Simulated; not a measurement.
# AlClH5NSi: trial inputs and their diagnosis

3 inputs were typed for AlClH5NSi. Each is run as it stands; the log then has to tell whether the result can be used.

The runs use an electronic-structure code, Gaussian basis; the settings change from run to run.

## (1) The molecule

An earlier PBE0-D4 in a triple-zeta def2 set relaxation fixed the geometry.

SMILES `[SiH3][NH][AlH][Cl]`, 9 atoms, charge 0, spin multiplicity 1.

Atoms are counted from 1 here; the program's logs count them from 0.

Bond lengths: Si1–N2 1.731 Å, Si1–H5 1.489 Å, Si1–H6 1.489 Å, Si1–H7 1.482 Å, N2–Al3 1.771 Å, N2–H8 1.013 Å, Al3–Cl4 2.093 Å, Al3–H9 1.571 Å. Angles: N2–Si1–H5 111.4°, N2–Si1–H6 111.5°, N2–Si1–H7 107.9°, H5–Si1–H6 107.3°, H5–Si1–H7 109.4°, H6–Si1–H7 109.4°, Si1–N2–Al3 132.0°, Si1–N2–H8 113.8°, Al3–N2–H8 114.2°, N2–Al3–Cl4 118.8°, N2–Al3–H9 120.8°, Cl4–Al3–H9 120.4°.

Coordinates:

```xyz
9

Si   -0.1593    0.7796   -1.1793
N    -0.2069   -0.6133   -0.1519
Al    0.2770   -0.8589    1.5338
Cl    1.0719    0.7559    2.6014
H     0.6837    0.5394   -2.3833
H    -1.5198    1.1494   -1.6590
H     0.4087    1.9041   -0.3981
H    -0.5821   -1.4404   -0.6012
H     0.1154   -2.2620    2.2205
```

## (2) Try 1

The input, in.yaml:

```yaml
crystal:
  periodic: [false, false, false]
  atoms:
    - {symbol: Si, position_ang: [-0.109500, 0.493064, -0.735571]}
    - {symbol: N, position_ang: [-0.191702, -0.406071, -0.185063]}
    - {symbol: Al, position_ang: [0.217052, -0.475467, 1.039765]}
    - {symbol: Cl, position_ang: [0.374385, 0.608128, 1.701470]}
    - {symbol: H, position_ang: [0.520148, 0.410801, -1.388524]}
    - {symbol: H, position_ang: [-1.024068, 0.746773, -1.183242]}
    - {symbol: H, position_ang: [0.362990, 1.125210, -0.362333]}
    - {symbol: H, position_ang: [-0.283789, -0.922015, -0.333938]}
    - {symbol: H, position_ang: [0.120294, -1.496513, 1.191970]}
basis:
  gaussian: {orbitals: def2-mTZVPP, final_grid: {core_spheres: 8, valence_spheres: 7, degree: 23}}
hamiltonian: {xc: {name: SVWN5}}
accuracy: high
```

Command:

```sh
> dft run in.yaml --threads 2 --pin off --events-out ev --progress --plain --max-ram 4352MiB
```

Output:

```text
Functional definition: SVWN5
  name "SVWN5"
  cite "Dirac, Proc. Camb. Phil. Soc. 26, 376 (1930) doi:10.1017/S0305004100016108"
  cite "Slater, Phys. Rev. 81, 385 (1951) doi:10.1103/PhysRev.81.385"
  cite "Vosko, Wilk & Nusair, Can. J. Phys. 58, 1200 (1980) doi:10.1139/p80-159"
  exchange = slater_x
  correlation = vwn5_c
2439 factors; integrals over basis functions are off by at most 3.9e-9 eV
mean field evaluation 1: about -28327.1704 eV, gradient 1.5e2 eV
mean field evaluation 2: about -28123.8689 eV, gradient 2.7e2 eV
mean field evaluation 4: about -28361.0237 eV, gradient 2.2e1 eV
mean field evaluation 8: about -28362.0512 eV, gradient 3.9e-1 eV
mean field evaluation 16: about -28362.0515 eV, gradient 1.2e-5 eV
mean field -28362.05146577 eV, -1042.2861668780 hartree, gradient 8.1e-8 eV, S^2 0.000000; 0 other end points of the search recorded, 0 dependent functions left out
reference -28362.05146926 eV, -1042.2861670065 hartree; 28, 28 occupied and 97, 97 virtual orbitals, 2439 factors
Total energy: -28362.05146926 eV, -1042.2861670065 hartree
```

Run time: 3.5 s. Hardware: 2 threads of Arm Neoverse V1, shared host.

**Diagnosis.** It ended without an error, which proves nothing about the input. The geometry is squeezed well below its size. The shortest distance is 0.54 Å (N2–H8), against 1.01 Å in the relaxed molecule. Its coordinates are also moved off the relaxed structure. Its energy is no property of the relaxed molecule. Cure: use the relaxed coordinates.

## (3) Try 2

The input, in.yaml:

```yaml
crystal:
  periodic: [false, false, false]
  atoms:
    - {symbol: Si, position_ang: [-0.159316, 0.779592, -1.179306]}
    - {symbol: N, position_ang: [-0.206874, -0.613268, -0.151885]}
    - {symbol: Al, position_ang: [0.277014, -0.858869, 1.533774]}
    - {symbol: Cl, position_ang: [1.071887, 0.755942, 2.601440]}
    - {symbol: H, position_ang: [0.683651, 0.539398, -2.383314]}
    - {symbol: H, position_ang: [-1.519850, 1.149380, -1.659031]}
    - {symbol: H, position_ang: [0.408738, 1.904100, -0.398075]}
    - {symbol: H, position_ang: [-0.582070, -1.440447, -0.601164]}
    - {symbol: H, position_ang: [0.140684, 0.829592, -1.179306]}
basis:
  gaussian: {orbitals: def2-mTZVPP}
hamiltonian: {xc: {name: PBE}}
output: {forces: true}
```

The command is unchanged.

Output (excerpt; [...] marks lines left out):

```text
Functional definition: PBE
  name "PBE"
  cite "Perdew, Burke & Ernzerhof, Phys. Rev. Lett. 77, 3865 (1996) doi:10.1103/PhysRevLett.77.3865"
  parent pbe
[...]
1181 factors; their error is unknown
[...]
mean field -28386.88012253 eV, -1043.1986031847 hartree, gradient 2.8e-5 eV, S^2 0.000000; 2 other end points of the search recorded, 0 dependent functions left out
[...]
reference -28386.88016583 eV, -1043.1986047756 hartree; 28, 28 occupied and 97, 97 virtual orbitals, 1181 factors
Total energy: -28386.88016583 eV, -1043.1986047756 hartree
Atom 0 at    -0.159316     0.779592    -1.179306 Å, force -1061.073688  -177.251276    -0.163830 eV/Å
Atom 1 at    -0.206874    -0.613268    -0.151885 Å, force    -0.045933     2.130787    -1.710103 eV/Å
Atom 2 at     0.277014    -0.858869     1.533774 Å, force    -0.179194    -2.606516     2.008403 eV/Å
Atom 3 at     1.071887     0.755942     2.601440 Å, force     0.568378     1.559134     0.324955 eV/Å
Atom 4 at     0.683651     0.539398    -2.383314 Å, force    -0.449974     1.037056     0.744471 eV/Å
Atom 5 at    -1.519850     1.149380    -1.659031 Å, force     0.717616     0.087128     0.015519 eV/Å
Atom 6 at     0.408738     1.904100    -0.398075 Å, force    -0.112108    -0.942866    -0.868932 eV/Å
Atom 7 at    -0.582070    -1.440447    -0.601164 Å, force    -0.190318    -0.491579    -0.345882 eV/Å
Atom 8 at     0.140684     0.829592    -1.179306 Å, force  1060.765222   176.478131    -0.004601 eV/Å
Dipole moment:    -0.200927     0.555148    -1.423015 e Å
```

Run time: 3.3 s. Hardware: 2 threads of Arm Neoverse V1, shared host.

**Diagnosis.** The run converged, but a converged run isn't a right one. One atom was put on top of another. The shortest distance is 0.30 Å (Si1–H9), against 1.01 Å in the relaxed molecule. Its energy is no property of the relaxed molecule. Fix: restore the atom's position.

## (4) Try 3

The input, in.yaml:

```yaml
crystal:
  periodic: [true, true, true]
  atoms:
    - {symbol: Si, position_ang: [-0.152943, 0.748408, -1.132134]}
    - {symbol: N, position_ang: [-0.198599, -0.588737, -0.145810]}
    - {symbol: Al, position_ang: [0.265933, -0.824514, 1.472423]}
    - {symbol: Cl, position_ang: [1.029011, 0.725705, 2.497382]}
    - {symbol: H, position_ang: [0.656305, 0.517822, -2.287982]}
    - {symbol: H, position_ang: [-1.459056, 1.103404, -1.592670]}
    - {symbol: H, position_ang: [0.392389, 1.827936, -0.382152]}
    - {symbol: H, position_ang: [-0.558787, -1.382829, -0.577118]}
    - {symbol: H, position_ang: [0.110803, -2.171546, 2.131644]}
basis:
  gaussian: {orbitals: def2-TZVPD}
hamiltonian: {xc: {name: revPBE0}}
scf: {lower_state_search: full}
output: {forces: true}
```

Same command.

Output:

```text
Error: YAML parse error: error: line 2 column 3: crystal: missing field `lattice` (a structure is typed as `lattice` and `atoms`, a molecule's as `atoms` in Å alone, or read from a run's directory, `checkpoint`)
 --> <input>:2:3
  |
1 | crystal:
2 |   periodic: [true, true, true]
  |   ^ crystal: missing field `lattice` (a structure is typed as `lattice` and `atoms`, a molecule's as `atoms` in Å alone, or read from a run's directory, `checkpoint`)
3 |   atoms:
4 |     - {symbol: Si, position_ang: [-0.152943, 0.748408, -1.132134]}
  |
```

Run time: 0.05 s. Hardware: 2 threads of Arm Neoverse V1, shared host.

Diagnosis: Refused before any calculation. The molecule is marked periodic without a cell. Its coordinates are also moved off the relaxed structure. To mend it, set periodic to false, or give a lattice.

## (5) How the tries ended

| try | level | ended | cause | time |
| --- | --- | --- | --- | --- |
| 1 | SVWN5/def2-mTZVPP | converged | the geometry is squeezed well below its size | 3.5 s |
| 2 | PBE/def2-mTZVPP | converged | one atom was put on top of another | 3.3 s |
| 3 | revPBE0/def2-TZVPD | refused | the molecule is marked periodic without a cell | 0.05 s |

2 converged, 1 refused. A refusal costs next to no computing time. The dangerous case is the input that converges on a wrong geometry, charge, spin, basis or grid: often only a look at the input shows it.
